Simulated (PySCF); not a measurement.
# At at other levels of theory, part 2 of 2

PySCF 2.14.0; each run moves one setting of the base script, with the edits that it forces.

## Step 4: M062x (UKS)

Run 2 changes functional: none (Hartree–Fock) → m062x; SCF type: UHF → UKS; step after the SCF: stability → analyze.

input.py reads:

```python
from pyscf import gto, dft

mol = gto.M(
    atom='At 0 0 0',
    basis='sapporo-dkh3-dzp-2012',
    charge=0,
    spin=1,
    verbose=4,
)
mf = dft.UKS(mol, xc='m062x')
mf = mf.sfx2c1e()
mf.kernel()
mf.analyze()
print('orbital energies (hartree):', [e[max(0, n-3):n+3].round(4) for e, n in zip(mf.mo_energy, mol.nelec)])
```

On the command line:

```
python input.py
```

Standard output:

```text
[... 19 set-up lines left out, the same as in an earlier log ...]
******** <class 'pyscf.x2c.sfx2c1e.sfX2C1eUKS'> ********
method = sfX2C1eUKS
[... 13 set-up lines left out, the same as in an earlier log ...]
XC library pyscf.dft.libxc version 7.0.0
    S. Lehtola, C. Steigemann, M. J.T. Oliveira, and M. A.L. Marques.,  SoftwareX 7, 1–5 (2018)
XC functionals = m062x
    Y. Zhao and D. G. Truhlar.,  Theor. Chem. Acc. 120, 215 (2008)
    Y. Zhao and D. G. Truhlar.,  Theor. Chem. Acc. 120, 215 (2008)
radial grids:
    Treutler-Ahlrichs [JCP 102, 346 (1995); DOI:10.1063/1.469408] (M4) radial grids
[... 1 set-up line left out, the same as in an earlier log ...]
becke partition: Becke, JCP 88, 2547 (1988); DOI:10.1063/1.454033
pruning grids: <function nwchem_prune>
grids dens level: 3
symmetrized grids: False
atomic radii adjust function: <function treutler_atomic_radii_adjust>
small_rho_cutoff = 0
[... 5 set-up lines left out, the same as in an earlier log ...]
tot grids = 24008
init E= -22878.5419749271
[... the frontier-level lines of each cycle are left out ...]

cycle= 1 E= -22878.7263720733  delta_E= -0.184  |g|= 0.0987  |ddm|= 1.31
cycle= 2 E= -22878.7296712789  delta_E= -0.0033  |g|= 0.016  |ddm|= 0.157
cycle= 3 E= -22878.7297835472  delta_E= -0.000112  |g|= 0.00424  |ddm|= 0.0323
cycle= 4 E= -22878.7297913832  delta_E= -7.84e-06  |g|= 0.00298  |ddm|= 0.0104
cycle= 5 E= -22878.7297927936  delta_E= -1.41e-06  |g|= 0.000424  |ddm|= 0.00268
cycle= 6 E= -22878.7297929117  delta_E= -1.18e-07  |g|= 7.58e-05  |ddm|= 0.00134
cycle= 7 E= -22878.7297929161  delta_E= -4.47e-09  |g|= 6.58e-06  |ddm|= 0.000284
cycle= 8 E= -22878.7297929162  delta_E= -4.37e-11  |g|= 7.38e-07  |ddm|= 2.83e-05
Extra cycle  E= -22878.7297929162  delta_E= 7.28e-12  |g|= 3.98e-07  |ddm|= 3.85e-06
converged SCF energy = -22878.7297929162  <S^2> = 0.75361789  2S+1 = 2.0036146
**** SCF Summaries ****
Total Energy =                      -22878.729792916157749
Nuclear Repulsion Energy =               0.000000000000000
One-electron Energy =               -31221.926541592078138
Two-electron Energy =                 8343.196748675918570
Two-electron Coulomb Energy =         8767.306086078608132
DFT Exchange-Correlation Energy =     -424.109337402688766
**** MO energy ****
                             alpha | beta                alpha | beta
MO #1   energy= -3524.89341530534  | -3524.89221918973  occ= 1 | 1
MO #2   energy= -641.526555803265  | -641.526054818664  occ= 1 | 1
MO #3   energy= -549.157168575459  | -549.155103688355  occ= 1 | 1
MO #4   energy= -549.155101068369  | -549.154849007282  occ= 1 | 1
MO #5   energy= -549.155101067285  | -549.154849007201  occ= 1 | 1
MO #6   energy= -157.771625643629  | -157.770718120017  occ= 1 | 1
MO #7   energy= -131.337480448613  | -131.334500500497  occ= 1 | 1
MO #8   energy= -131.332942953605  | -131.332634782626  occ= 1 | 1
MO #9   energy= -131.33294295158   | -131.332634781986  occ= 1 | 1
MO #10  energy= -104.041279407215  | -104.040401377675  occ= 1 | 1
MO #11  energy= -104.040297603732  | -104.039621870458  occ= 1 | 1
MO #12  energy= -104.040297602395  | -104.039621869485  occ= 1 | 1
MO #13  energy= -104.037342312794  | -104.037318157733  occ= 1 | 1
MO #14  energy= -104.037342312786  | -104.037318157714  occ= 1 | 1
MO #15  energy= -37.7636099861153  | -37.7621032582062  occ= 1 | 1
MO #16  energy= -29.0128790508129  | -29.0079382470519  occ= 1 | 1
MO #17  energy= -29.0037769163831  | -29.00334610499    occ= 1 | 1
MO #18  energy= -29.0037769124031  | -29.0033461033118  occ= 1 | 1
MO #19  energy= -18.8118466178057  | -18.8099086528239  occ= 1 | 1
MO #20  energy= -18.8096152595157  | -18.8081559101964  occ= 1 | 1
MO #21  energy= -18.809615256511   | -18.8081559080799  occ= 1 | 1
MO #22  energy= -18.8029381433454  | -18.8028844822363  occ= 1 | 1
MO #23  energy= -18.8029381433321  | -18.8028844822254  occ= 1 | 1
MO #24  energy= -7.7439453954485   | -7.7425630307208   occ= 1 | 1
MO #25  energy= -7.74286784039634  | -7.7416539274581   occ= 1 | 1
MO #26  energy= -7.74286783883822  | -7.74165389611583  occ= 1 | 1
MO #27  energy= -7.73963665931093  | -7.73891130497549  occ= 1 | 1
MO #28  energy= -7.73963665717511  | -7.73891126596896  occ= 1 | 1
MO #29  energy= -7.73425755814642  | -7.73432718247035  occ= 1 | 1
MO #30  energy= -7.73425755777272  | -7.73432717562055  occ= 1 | 1
MO #31  energy= -7.33889356139375  | -7.33601578006076  occ= 1 | 1
MO #32  energy= -4.71339797343452  | -4.70338783341051  occ= 1 | 1
MO #33  energy= -4.69230393719278  | -4.69186044812773  occ= 1 | 1
MO #34  energy= -4.69230392870468  | -4.69186044558743  occ= 1 | 1
MO #35  energy= -1.65756181928744  | -1.64246672763952  occ= 1 | 1
MO #36  energy= -1.65064935082924  | -1.63931708423766  occ= 1 | 1
MO #37  energy= -1.65064934357794  | -1.63931708277214  occ= 1 | 1
MO #38  energy= -1.63049510838336  | -1.62913528603702  occ= 1 | 1
MO #39  energy= -1.6304951083615   | -1.62913528602616  occ= 1 | 1
MO #40  energy= -0.892095940500385 | -0.825950103834863 occ= 1 | 1
MO #41  energy= -0.372731545893547 | -0.313247629851235 occ= 1 | 1
MO #42  energy= -0.332412502616446 | -0.313247525957579 occ= 1 | 1
MO #43  energy= -0.332412497701637 | -0.151683337708032 occ= 1 | 0
MO #44  energy= 0.192107170923373  | 0.174634045505579  occ= 0 | 0
MO #45  energy= 0.197237125572495  | 0.195159063186296  occ= 0 | 0
MO #46  energy= 0.197237150076651  | 0.195159252807884  occ= 0 | 0
MO #47  energy= 0.268803125434506  | 0.257891049751251  occ= 0 | 0
MO #48  energy= 0.309383242817302  | 0.322371471399     occ= 0 | 0
MO #49  energy= 0.311505544854485  | 0.338627464232432  occ= 0 | 0
MO #50  energy= 0.311505546209026  | 0.338627482509881  occ= 0 | 0
MO #51  energy= 0.335343805603721  | 0.341021246711654  occ= 0 | 0
MO #52  energy= 0.33534380563534   | 0.341022330535191  occ= 0 | 0
MO #53  energy= 1.77575143184872   | 1.79807944717976   occ= 0 | 0
MO #54  energy= 1.81382776998216   | 1.81985846585083   occ= 0 | 0
MO #55  energy= 1.81382778412239   | 1.81985849889448   occ= 0 | 0
MO #56  energy= 1.94826717800271   | 1.95313270672916   occ= 0 | 0
MO #57  energy= 1.95127502191729   | 1.95551768037974   occ= 0 | 0
MO #58  energy= 1.95127502895951   | 1.95551768697064   occ= 0 | 0
MO #59  energy= 1.96000592208563   | 1.96319730379026   occ= 0 | 0
MO #60  energy= 1.96000592241734   | 1.96319730877496   occ= 0 | 0
MO #61  energy= 1.97598378950246   | 1.97551497331775   occ= 0 | 0
MO #62  energy= 1.97598378952126   | 1.9755149740125    occ= 0 | 0
MO #63  energy= 2.10788355670517   | 2.12643342244842   occ= 0 | 0
MO #64  energy= 2.11649951031227   | 2.14189053793999   occ= 0 | 0
MO #65  energy= 2.11649951688421   | 2.14189093189177   occ= 0 | 0
MO #66  energy= 2.14794321372193   | 2.15053143815895   occ= 0 | 0
MO #67  energy= 2.14794321375641   | 2.15053144499103   occ= 0 | 0
MO #68  energy= 3.44197695404524   | 3.4362263511311    occ= 0 | 0
MO #69  energy= 9.74391234542816   | 9.73161064754111   occ= 0 | 0
MO #70  energy= 9.74970662049995   | 9.73990096237456   occ= 0 | 0
MO #71  energy= 9.74970662678512   | 9.73990103091651   occ= 0 | 0
MO #72  energy= 9.7679545689817    | 9.76493802355763   occ= 0 | 0
MO #73  energy= 9.7679545689905    | 9.7649380245078    occ= 0 | 0

To work with the spin densities directly, `use mulliken_meta_spin()` only printing them here.

 ** Mulliken spin pop alpha/beta on meta-lowdin orthogonal AOs **
 ** Mulliken Spin Density (per AO)  **
spin_pop of  0 At 1s       -0.00000
spin_pop of  0 At 2s       -0.00000
spin_pop of  0 At 3s       -0.00000
spin_pop of  0 At 4s       -0.00000
spin_pop of  0 At 5s       -0.00001
spin_pop of  0 At 6s        0.00038
spin_pop of  0 At 7s       -0.00018
spin_pop of  0 At 8s       -0.00004
spin_pop of  0 At 2px       0.00000
spin_pop of  0 At 2py       0.00000
spin_pop of  0 At 2pz       0.00000
spin_pop of  0 At 3px       0.00000
spin_pop of  0 At 3py       0.00000
spin_pop of  0 At 3pz       0.00000
spin_pop of  0 At 4px       0.00000
spin_pop of  0 At 4py       0.00000
spin_pop of  0 At 4pz       0.00000
spin_pop of  0 At 5px       0.00000
spin_pop of  0 At 5py       0.00000
spin_pop of  0 At 5pz       0.00000
spin_pop of  0 At 6px       0.75731
spin_pop of  0 At 6py       0.10393
spin_pop of  0 At 6pz       0.13392
spin_pop of  0 At 7px       0.00231
spin_pop of  0 At 7py       0.00110
spin_pop of  0 At 7pz       0.00115
spin_pop of  0 At 8px       0.00015
spin_pop of  0 At 8py       0.00004
spin_pop of  0 At 8pz       0.00004
spin_pop of  0 At 3dxy     -0.00000
spin_pop of  0 At 3dyz     -0.00000
spin_pop of  0 At 3dz^2    -0.00000
spin_pop of  0 At 3dxz     -0.00000
spin_pop of  0 At 3dx2-y2   -0.00000
spin_pop of  0 At 4dxy     -0.00000
spin_pop of  0 At 4dyz     -0.00000
spin_pop of  0 At 4dz^2    -0.00000
spin_pop of  0 At 4dxz     -0.00000
spin_pop of  0 At 4dx2-y2   -0.00000
spin_pop of  0 At 5dxy     -0.00016
spin_pop of  0 At 5dyz     -0.00008
spin_pop of  0 At 5dz^2    -0.00011
spin_pop of  0 At 5dxz     -0.00016
spin_pop of  0 At 5dx2-y2   -0.00016
spin_pop of  0 At 6dxy      0.00009
spin_pop of  0 At 6dyz      0.00006
spin_pop of  0 At 6dz^2     0.00007
spin_pop of  0 At 6dxz      0.00008
spin_pop of  0 At 6dx2-y2    0.00008
spin_pop of  0 At 7dxy      0.00002
spin_pop of  0 At 7dyz      0.00001
spin_pop of  0 At 7dz^2     0.00001
spin_pop of  0 At 7dxz      0.00002
spin_pop of  0 At 7dx2-y2    0.00002
spin_pop of  0 At 8dxy      0.00001
spin_pop of  0 At 8dyz      0.00001
spin_pop of  0 At 8dz^2     0.00001
spin_pop of  0 At 8dxz      0.00001
spin_pop of  0 At 8dx2-y2    0.00001
spin_pop of  0 At 4f-3      0.00000
spin_pop of  0 At 4f-2      0.00000
spin_pop of  0 At 4f-1      0.00000
spin_pop of  0 At 4f+0      0.00000
spin_pop of  0 At 4f+1      0.00000
spin_pop of  0 At 4f+2      0.00000
spin_pop of  0 At 4f+3      0.00000
spin_pop of  0 At 5f-3      0.00001
spin_pop of  0 At 5f-2      0.00000
spin_pop of  0 At 5f-1      0.00000
spin_pop of  0 At 5f+0      0.00000
spin_pop of  0 At 5f+1      0.00000
spin_pop of  0 At 5f+2      0.00000
spin_pop of  0 At 5f+3      0.00001
 ** Mulliken Spin Density (per atom)  **
spin density of  0 At =      1.00000
 ** Mulliken pop alpha/beta on meta-lowdin orthogonal AOs **
 ** Mulliken pop       alpha | beta **
pop of  0 At 1s        1.00000 | 1.00000
pop of  0 At 2s        1.00000 | 1.00000
pop of  0 At 3s        1.00000 | 1.00000
pop of  0 At 4s        1.00000 | 1.00000
pop of  0 At 5s        0.99983 | 0.99983
pop of  0 At 6s        0.99794 | 0.99755
pop of  0 At 7s        0.00171 | 0.00189
pop of  0 At 8s        0.00013 | 0.00017
pop of  0 At 2px       1.00000 | 1.00000
pop of  0 At 2py       1.00000 | 1.00000
pop of  0 At 2pz       1.00000 | 1.00000
pop of  0 At 3px       1.00000 | 1.00000
pop of  0 At 3py       1.00000 | 1.00000
pop of  0 At 3pz       1.00000 | 1.00000
pop of  0 At 4px       0.99999 | 0.99999
pop of  0 At 4py       0.99999 | 0.99999
pop of  0 At 4pz       0.99999 | 0.99999
pop of  0 At 5px       0.99999 | 0.99998
pop of  0 At 5py       0.99998 | 0.99998
pop of  0 At 5pz       0.99998 | 0.99998
pop of  0 At 6px       0.99749 | 0.24018
pop of  0 At 6py       0.99875 | 0.89482
pop of  0 At 6pz       0.99869 | 0.86478
pop of  0 At 7px       0.00234 | 0.00003
pop of  0 At 7py       0.00120 | 0.00010
pop of  0 At 7pz       0.00125 | 0.00010
pop of  0 At 8px       0.00017 | 0.00001
pop of  0 At 8py       0.00006 | 0.00002
pop of  0 At 8pz       0.00007 | 0.00002
pop of  0 At 3dxy      1.00000 | 1.00000
pop of  0 At 3dyz      1.00000 | 1.00000
pop of  0 At 3dz^2     1.00000 | 1.00000
pop of  0 At 3dxz      1.00000 | 1.00000
pop of  0 At 3dx2-y2    1.00000 | 1.00000
pop of  0 At 4dxy      0.99998 | 0.99998
pop of  0 At 4dyz      0.99998 | 0.99998
pop of  0 At 4dz^2     0.99998 | 0.99998
pop of  0 At 4dxz      0.99998 | 0.99998
pop of  0 At 4dx2-y2    0.99998 | 0.99998
pop of  0 At 5dxy      0.99979 | 0.99995
pop of  0 At 5dyz      0.99984 | 0.99991
pop of  0 At 5dz^2     0.99982 | 0.99993
pop of  0 At 5dxz      0.99978 | 0.99995
pop of  0 At 5dx2-y2    0.99978 | 0.99994
pop of  0 At 6dxy      0.00025 | 0.00016
pop of  0 At 6dyz      0.00013 | 0.00008
pop of  0 At 6dz^2     0.00016 | 0.00009
pop of  0 At 6dxz      0.00028 | 0.00020
pop of  0 At 6dx2-y2    0.00028 | 0.00021
pop of  0 At 7dxy      0.00005 | 0.00002
pop of  0 At 7dyz      0.00003 | 0.00002
pop of  0 At 7dz^2     0.00004 | 0.00002
pop of  0 At 7dxz      0.00005 | 0.00002
pop of  0 At 7dx2-y2    0.00005 | 0.00002
pop of  0 At 8dxy      0.00003 | 0.00002
pop of  0 At 8dyz      0.00003 | 0.00003
pop of  0 At 8dz^2     0.00003 | 0.00002
pop of  0 At 8dxz      0.00003 | 0.00002
pop of  0 At 8dx2-y2    0.00003 | 0.00002
pop of  0 At 4f-3      1.00000 | 1.00000
pop of  0 At 4f-2      1.00000 | 1.00000
pop of  0 At 4f-1      1.00000 | 1.00000
pop of  0 At 4f+0      1.00000 | 1.00000
pop of  0 At 4f+1      1.00000 | 1.00000
pop of  0 At 4f+2      1.00000 | 1.00000
pop of  0 At 4f+3      1.00000 | 1.00000
pop of  0 At 5f-3      0.00001 | 0.00001
pop of  0 At 5f-2      0.00001 | 0.00001
pop of  0 At 5f-1      0.00000 | 0.00000
pop of  0 At 5f+0      0.00001 | 0.00000
pop of  0 At 5f+1      0.00001 | 0.00001
pop of  0 At 5f+2      0.00001 | 0.00001
pop of  0 At 5f+3      0.00001 | 0.00001
In total            43.00000 | 42.00000
 ** Mulliken atomic charges   ( Nelec_alpha | Nelec_beta ) **
charge of  0At =     -0.00000  (    43.00000     42.00000 )
Dipole moment(X, Y, Z, Debye): -0.00000, -0.00000, -0.00000
orbital energies (hartree): [array([-0.3727, -0.3324, -0.3324,  0.1921,  0.1972,  0.1972]), array([-0.826 , -0.3132, -0.3132, -0.1517,  0.1746,  0.1952])]
```

It took 9.8 s on 1 thread, shared host.

This run: E(SCF) = -22878.729793 Eh, 8 cycles, ⟨S²⟩ = 0.754.

## Step 5: SCF alone

Run 3 changes step after the SCF: stability → none.

input.py reads:

```python
from pyscf import gto, scf

mol = gto.M(
    atom='At 0 0 0',
    basis='sapporo-dkh3-dzp-2012',
    charge=0,
    spin=1,
    verbose=4,
)
mf = scf.UHF(mol)
mf = mf.sfx2c1e()
mf.kernel()
mf.dip_moment()
print('orbital energies (hartree):', [e[max(0, n-3):n+3].round(4) for e, n in zip(mf.mo_energy, mol.nelec)])
```

On the command line:

```
python input.py
```

Standard output:

```text
[... 39 set-up lines left out, the same as in an earlier log ...]
init E= -22869.669053429
[... the frontier-level lines of each cycle are left out ...]

cycle= 1 E= -22869.8884156518  delta_E= -0.219  |g|= 0.0789  |ddm|= 1.17
cycle= 2 E= -22869.8923083632  delta_E= -0.00389  |g|= 0.0232  |ddm|= 0.158
cycle= 3 E= -22869.8926347319  delta_E= -0.000326  |g|= 0.0126  |ddm|= 0.0504
cycle= 4 E= -22869.8926659057  delta_E= -3.12e-05  |g|= 0.00192  |ddm|= 0.0132
cycle= 5 E= -22869.8926693968  delta_E= -3.49e-06  |g|= 0.000547  |ddm|= 0.0067
cycle= 6 E= -22869.8926698062  delta_E= -4.09e-07  |g|= 0.000151  |ddm|= 0.00264
cycle= 7 E= -22869.8926698501  delta_E= -4.39e-08  |g|= 3.08e-05  |ddm|= 0.00104
cycle= 8 E= -22869.8926698521  delta_E= -1.98e-09  |g|= 6.31e-06  |ddm|= 0.000224
cycle= 9 E= -22869.8926698522  delta_E= -8.73e-11  |g|= 4.99e-07  |ddm|= 5.23e-05
Extra cycle  E= -22869.8926698522  delta_E= 1.09e-11  |g|= 1.81e-07  |ddm|= 1.91e-06
converged SCF energy = -22869.8926698522  <S^2> = 0.75488605  2S+1 = 2.0048801
Dipole moment(X, Y, Z, Debye): -0.00000, -0.00000, -0.00000
orbital energies (hartree): [array([-0.4302, -0.3779, -0.3779,  0.243 ,  0.2665,  0.2665]), array([-0.8972, -0.3566, -0.3566, -0.0516,  0.2709,  0.2709])]
```

Run time: 5 s. Hardware: 1 thread, shared host.

Result: E(SCF) = -22869.892670 Eh (no change), 9 cycles, ⟨S²⟩ = 0.755.

## Step 6: MP2

Run 4 changes step after the SCF: stability → mp2.

input.py reads:

```python
from pyscf import gto, scf, mp

mol = gto.M(
    atom='At 0 0 0',
    basis='sapporo-dkh3-dzp-2012',
    charge=0,
    spin=1,
    verbose=4,
)
mf = scf.UHF(mol)
mf = mf.sfx2c1e()
mf.kernel()
mp.MP2(mf).kernel()
mf.dip_moment()
print('orbital energies (hartree):', [e[max(0, n-3):n+3].round(4) for e, n in zip(mf.mo_energy, mol.nelec)])
```

On the command line:

```
python input.py
```

Standard output:

```text
[... 39 set-up lines left out, the same as in an earlier log ...]
init E= -22869.669053429
[... the frontier-level lines of each cycle are left out ...]

cycle= 1 E= -22869.8884156518  delta_E= -0.219  |g|= 0.0789  |ddm|= 1.17
cycle= 2 E= -22869.8923083632  delta_E= -0.00389  |g|= 0.0232  |ddm|= 0.158
cycle= 3 E= -22869.8926347319  delta_E= -0.000326  |g|= 0.0126  |ddm|= 0.0504
cycle= 4 E= -22869.8926659057  delta_E= -3.12e-05  |g|= 0.00192  |ddm|= 0.0132
cycle= 5 E= -22869.8926693968  delta_E= -3.49e-06  |g|= 0.000547  |ddm|= 0.0067
cycle= 6 E= -22869.8926698062  delta_E= -4.09e-07  |g|= 0.000151  |ddm|= 0.00264
cycle= 7 E= -22869.8926698501  delta_E= -4.39e-08  |g|= 3.08e-05  |ddm|= 0.00104
cycle= 8 E= -22869.8926698521  delta_E= -1.98e-09  |g|= 6.31e-06  |ddm|= 0.000224
cycle= 9 E= -22869.8926698522  delta_E= -8.73e-11  |g|= 4.99e-07  |ddm|= 5.23e-05
Extra cycle  E= -22869.8926698522  delta_E= 1.09e-11  |g|= 1.81e-07  |ddm|= 1.91e-06
converged SCF energy = -22869.8926698522  <S^2> = 0.75488605  2S+1 = 2.0048801

******** <class 'pyscf.mp.ump2.UMP2'> ********
nocc = (np.int64(43), np.int64(42)), nmo = (73, 73)
E(UMP2) = -22870.6815721296  E_corr = -0.788902277438252
E(SCS-UMP2) = -22870.571321729  E_corr = -0.678651876798008
E_corr(same-spin) = -0.309266372455262
E_corr(oppo-spin) = -0.47963590498299
Dipole moment(X, Y, Z, Debye): -0.00000, -0.00000, -0.00000
orbital energies (hartree): [array([-0.4302, -0.3779, -0.3779,  0.243 ,  0.2665,  0.2665]), array([-0.8972, -0.3566, -0.3566, -0.0516,  0.2709,  0.2709])]
```

It took 5.9 s on 1 thread, shared host.

This run: E(SCF) = -22869.892670 Eh (no change), 9 cycles, E(MP2) − E(SCF) = -0.78890 Eh, ⟨S²⟩ = 0.755.

## Step 7: Side by side

This closing draws on all 2 parts.

| run | E(SCF) (hartree) | from base (eV) | cycles | gap, α spin (eV) | after the SCF |
| --- | --- | --- | --- | --- | --- |
| base | -22869.892670 | 0 | 9 | 16.90 | unstable: UHF/UKS -> GHF/GKS |
| population analysis | -22869.892670 | 0.0000 | 9 | 16.90 | n/a |
| m062x (UKS) | -22878.729793 | not comparable | 8 | 14.27 | n/a |
| SCF alone | -22869.892670 | 0.0000 | 9 | 16.90 | n/a |
| MP2 | -22869.892670 | 0.0000 | 9 | 16.90 | MP2 correlation -21.467 eV |

Wall time on 1 thread, shared host, start-up included: base 9.7 s; population analysis 5.1 s; m062x (UKS) 9.8 s; SCF alone 5 s; MP2 5.9 s.

What this shows: Total energies of different functionals can't be compared with each other; differences within one functional can.
